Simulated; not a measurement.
# Hf: response to strain

Hf is deformed so: equal xx and yy strain of +2 %. What stress and forces result, by LAPW, PAW and all-electron datasets made for the crystal?

Computed with an electronic-structure code (DFT PBE, scalar-relativistic, unless a step's input says otherwise).

### Step 1. The system as given

It takes space group Im-3m (No. 229, cubic). Conventional cell: a = 3.610 Å, b = 3.610 Å, c = 3.610 Å, α = 90.00°, β = 90.00°, γ = 90.00°. Around Hf (site symmetry m-3m) lie 8 Hf at 3.13 Å.

As a file:

```cif
data_structure
_symmetry_space_group_name_H-M 'P 1'
_symmetry_Int_Tables_number 1
_cell_length_a 3.1264
_cell_length_b 3.1264
_cell_length_c 3.1264
_cell_angle_alpha 109.471
_cell_angle_beta 109.471
_cell_angle_gamma 109.471
_cell_volume 23.52
loop_
_atom_site_label
_atom_site_type_symbol
_atom_site_fract_x
_atom_site_fract_y
_atom_site_fract_z
_atom_site_occupancy
Hf1 Hf 0.00000 0.00000 0.00000 1
```

### Step 2. After the deformation

Space group Im-3m before, I4/mmm after.

### Step 3. Full-potential LAPW

input.yaml

```yaml
crystal:
  lattice:
    - [-1.8411, 1.8411, 1.805]
    - [1.8411, -1.8411, 1.805]
    - [1.8411, 1.8411, -1.805]
  atoms:
    - { symbol: Hf, position: [0.0, 0.0, 0.0] }
kpoints:
  mp_grid: { grid: [14, 14, 14] }
  band_path:
    path:
      - [0.0, 0.0, 0.0]
      - [0.0, 0.0, 0.5]
      - [-0.5, 0.5, 0.5]
      - [0.0, 0.0, 0.0]
      - [0.4902921953, 0.4902921953, -0.4902921953]
      - [-0.4902921953, 0.5097078047, 0.4902921953]
      - [-0.5, 0.5, 0.5]
      - [0.0, 0.0, 0.5]
      - [0.25, 0.25, 0.25]
    npoints: 5
scf:
  occupations: { method: fermi_dirac, width: 0.05 }
hamiltonian:
  xc: pbe
  pseudopotentials: { kind: all_electron, lapw: { basis_error: 0.0005 } }
output:
  forces: true
  stress: true
  eigenvalues: true
```

On the command line:

```console
dft run input.yaml --threads 1 --pin off --max-ram 3072MiB --backend cpu --events-out ev --progress --plain --runs-dir out
```

Log, cut to the lines that bear on the results:

```text
LAPW: plane waves up to 7.650 Å⁻¹, error target 5.0e-4 eV per atom; small_component_spin mean_spin; Hf in spheres of 1.584 Å, 36 of its electrons in bands, Dirac shells []
[...]
Pseudopotentials: kind: all_electron
Pseudopotential: Hf, LAPW, valence charge 36, Koelling and Harmon's equation, gaussian nucleus
Functional definition: PBE
[...]
Crystal: 1 atoms, lattice volume = 24.473 Å³
Basis set: ecut = 222.94394534844992 eV, 185 PW (Γ), exchange–correlation at level 2
Bands: 22, of which v1, the nominal top of the filled ones, is band 18 counted from 1 (17 counted from 0)
Symmetry: 16 space group operations
Space group: I4/mmm (ITA 139), of the structure as read, at distance tolerance 2.9e-5 Å
k-points: 244 of 2744
[...]
SCF iter   1: F=—  HF=-410250.130728 eV  |F-HF|=—  |Δ(HF+E_count)|=         —  Δρ=2.04e-2  dr2=9.47e-2  ethr=2.62e-4  ⟨swp⟩=2.7  Hψ=33982  notcnv=0
[...]
SCF iter   8: F=-410250.016949 eV  HF=-410250.016949 eV  |F-HF|=0.00e0  |Δ(HF+E_count)|=   5.72e-8  Δρ=1.14e-5  dr2=1.98e-8  ethr=2.54e-9  ⟨swp⟩=2.0  Hψ=16202  notcnv=0
[...]
NSCF: frozen V_eff on 41 k-points
SCF converged after 8 iterations
Free energy (F): -410250.016949 eV
[...]
E sigma→0 (E₀):  -410250.007698 eV
Entropy (-TS):   -0.018500 eV (-18.500 meV/atom)
Fermi energy:    17.987871 eV
[...]
--- Forces (eV/Å), atoms counted from 1 ---
  atom   1  Hf    -0.00000000     0.00000000    -0.00000000
[...]
--- Stress (GPa, compression-positive) ---
       -7.597543       0.000000       0.000000
        0.000000      -7.597543       0.000000
        0.000000       0.000000      -8.721928
  P = ⅓ Tr σ = -7.9723 GPa (-79.723 kbar)
--- Band table (eV; the first three rows and the last of 244) ---
  k-point 0: bands = ["-183.2689", "-183.2689", "-183.2688", "-183.2686", "-183.2663", "-43.8265", "-12.1627", "-12.1627", "-12.1620", "6.1986", "6.1986", "6.1989", "6.2523", "6.2523", "6.2550", "6.2761", "11.2441", "19.2958", "19.4959", "19.4959", "21.8177", "22.0904"]
[...]
```

Run time: 24 s. Hardware: 1 thread of Arm Neoverse V2, shared host; peak memory 0.46 GiB.

Result: pressure -7.97 GPa; no gap.

### Step 4. PAW with frozen cores

input.yaml

```yaml
crystal:
  lattice:
    - [-1.8411, 1.8411, 1.805]
    - [1.8411, -1.8411, 1.805]
    - [1.8411, 1.8411, -1.805]
  atoms:
    - { symbol: Hf, position: [0.0, 0.0, 0.0] }
kpoints:
  mp_grid: { grid: [14, 14, 14] }
scf:
  occupations: { method: fermi_dirac, width: 0.05 }
hamiltonian:
  xc: pbe
  pseudopotentials: { kind: paw }
output:
  forces: true
  stress: true
  eigenvalues: true
  efg: { contact_densities: true }
```

On the command line:

```console
dft run input.yaml --threads 1 --pin off --max-ram 3072MiB --backend cpu --events-out ev --progress --plain --runs-dir out
```

Log, cut to the lines that bear on the results:

```text
Hf: output.efg is read without spin–orbit coupling, which moves field gradients at and beside such atoms by some per cent and up to a factor of two; PAW files take it under magnetization.noncollinear and magnetization.spin_orbit
[...]
Pseudopotentials: kind: paw
Pseudopotential: Hf, paw, valence charge 26, recommended cutoff 420 eV (normal)
Functional definition: PBE
[...]
Crystal: 1 atoms, lattice volume = 24.473 Å³
Basis set: ecut = 420 eV, 459 PW (Γ), exchange–correlation on 48×48×48 points (8 copies of the dense FFT grid, shifted against one another)
Bands: 17, of which v1, the nominal top of the filled ones, is band 13 counted from 1 (12 counted from 0)
Symmetry: 16 space group operations
Space group: I4/mmm (ITA 139), of the structure as read, at distance tolerance 2.9e-5 Å
k-points: 244 of 2744
[...]
SCF converged after 6 iterations
Free energy (F): -15721.133339 eV
[...]
E sigma→0 (E₀):  -15721.124086 eV
Entropy (-TS):   -0.018505 eV (-18.505 meV/atom)
Fermi energy:    17.700508 eV
[...]
--- Forces (eV/Å), atoms counted from 1 ---
  atom   1  Hf     0.00000000     0.00000000    -0.00000000
[...]
--- Stress (GPa, compression-positive) ---
       -7.605755       0.000000       0.000000
        0.000000      -7.605755       0.000000
        0.000000       0.000000      -8.732670
  P = ⅓ Tr σ = -7.9814 GPa (-79.814 kbar)
--- PAW observables at the nuclei: V_zz in 10²¹ V/m², potentials from the cell's mean, atoms counted from 1 ---
  atom   1  Hf V_zz =    -0.226688   η = 0.0000   by run symmetry: allowed
            electrostatic potential = -14181.338157 V   contact ρ = 7528658.620972 e/Å³
--- Band table (eV; the first three rows and the last of 244) ---
  k-point 0: bands = ["-44.1086", "-12.4482", "-12.4482", "-12.4476", "5.9194", "5.9194", "5.9196", "5.9732", "5.9732", "5.9759", "5.9968", "10.9569", "19.0088", "19.2090", "19.2090", "21.5314", "21.8041"]
[...]
```

Wall time 5 s (1 thread of Arm Neoverse V2, shared host); peak memory 0.42 GiB.

In short: pressure -7.98 GPa; no gap; Vzz Hf -0.23 (η = 0.00) (10²¹ V/m²).

### Step 5. Datasets made for this crystal

Edit input.yaml of step 4 so:

```diff
@@ -13,3 +13,3 @@
   xc: pbe
-  pseudopotentials: { kind: paw }
+  pseudopotentials: { kind: all_electron, datasets: crystal }
 output:
```

On the command line:

```console
dft run input.yaml --threads 1 --pin off --max-ram 3072MiB --backend cpu --events-out ev --progress --plain --runs-dir out
```

Log, cut to the lines that bear on the results:

```text
[...]
band count auto-derived: 18 (N_el = 26.0; filled up to band 13; 17 by the electrons, moments and atoms)
Hf: output.efg is read without spin–orbit coupling, which moves field gradients at and beside such atoms by some per cent and up to a factor of two; PAW files take it under magnetization.noncollinear and magnetization.spin_orbit
[...]
Pseudopotentials: kind: all_electron
Pseudopotential: Hf, paw, valence charge 26, recommended cutoff 400 eV (normal), Koelling and Harmon's equation, gaussian nucleus
Functional definition: PBE
[...]
Crystal: 1 atoms, lattice volume = 24.473 Å³
Basis set: ecut = 400 eV, 433 PW (Γ), exchange–correlation on 48×48×48 points (8 copies of the dense FFT grid, shifted against one another)
Bands: 18, of which v1, the nominal top of the filled ones, is band 13 counted from 1 (12 counted from 0)
Symmetry: 16 space group operations
[...]
Fermi energy:    17.987869 eV
[...]
  The terms above E_closure are by the made datasets' own strengths, without shells solved beside the bands.
--- Forces (eV/Å), atoms counted from 1 ---
  atom   1  Hf    -0.00000000     0.00000000     0.00000000
[...]
--- Stress (GPa, compression-positive) ---
       -7.598204       0.000000       0.000000
        0.000000      -7.598204      -0.000000
       -0.000000      -0.000000      -8.723077
  P = ⅓ Tr σ = -7.9732 GPa (-79.732 kbar)
--- PAW observables at the nuclei: V_zz in 10²¹ V/m², potentials from the cell's mean, atoms counted from 1 ---
  atom   1  Hf V_zz =    -0.233157   η = 0.0000   by run symmetry: allowed
            electrostatic potential = -14181.311762 V   contact ρ = 7525254.440463 e/Å³
--- Band table (eV; the first three rows and the last of 244) ---
  k-point 0: bands = ["-43.8265", "-12.1626", "-12.1626", "-12.1619", "6.1986", "6.1986", "6.1989", "6.2523", "6.2523", "6.2550", "6.2761", "11.2440", "19.2957", "19.4959", "19.4959", "21.8177"]
[...]
```

Wall time 16 s (1 thread of Arm Neoverse V2, shared host); peak memory 0.64 GiB.

In short: pressure -7.97 GPa; no gap; Vzz Hf -0.23 (η = 0.00) (10²¹ V/m²).

### Step 6. Stress and forces compared

Stress (GPa, compression positive):

```tsv
method	xx	yy	zz	yz	xz	xy
LAPW	-7.60	-7.60	-8.72	0.00	0.00	0.00
PAW	-7.61	-7.61	-8.73	0.00	0.00	0.00
crystal datasets	-7.60	-7.60	-8.72	0.00	0.00	0.00
```

| method | pressure (GPa) | Vzz Hf (10²¹ V/m²) | SCF cycles, all passes |
| --- | --- | --- | --- |
| LAPW | -7.97 | – | 8 |
| PAW | -7.98 | -0.23 | 6 |
| crystal datasets | -7.97 | -0.23 | 9 |

### Step 7. Outcome

| quantity | value |
| --- | --- |
| pressure | LAPW -7.97, PAW -7.98, crystal datasets -7.97 GPa |
| largest shear or deviatoric stress (LAPW) | 0.75 GPa |

**Reading.** The largest part of the stress beyond the pressure is 0.75 GPa in size, in the zz component. No run of the undeformed cell stands beside it, so the pressure holds what the given cell had before the change. PAW: stress within 0.01 GPa of LAPW. Crystal datasets: stress within 0.01 GPa of LAPW. Spin-orbit coupling is left out, though the cell holds Hf; in elements this heavy it can shift bands and gaps by tenths of an eV.
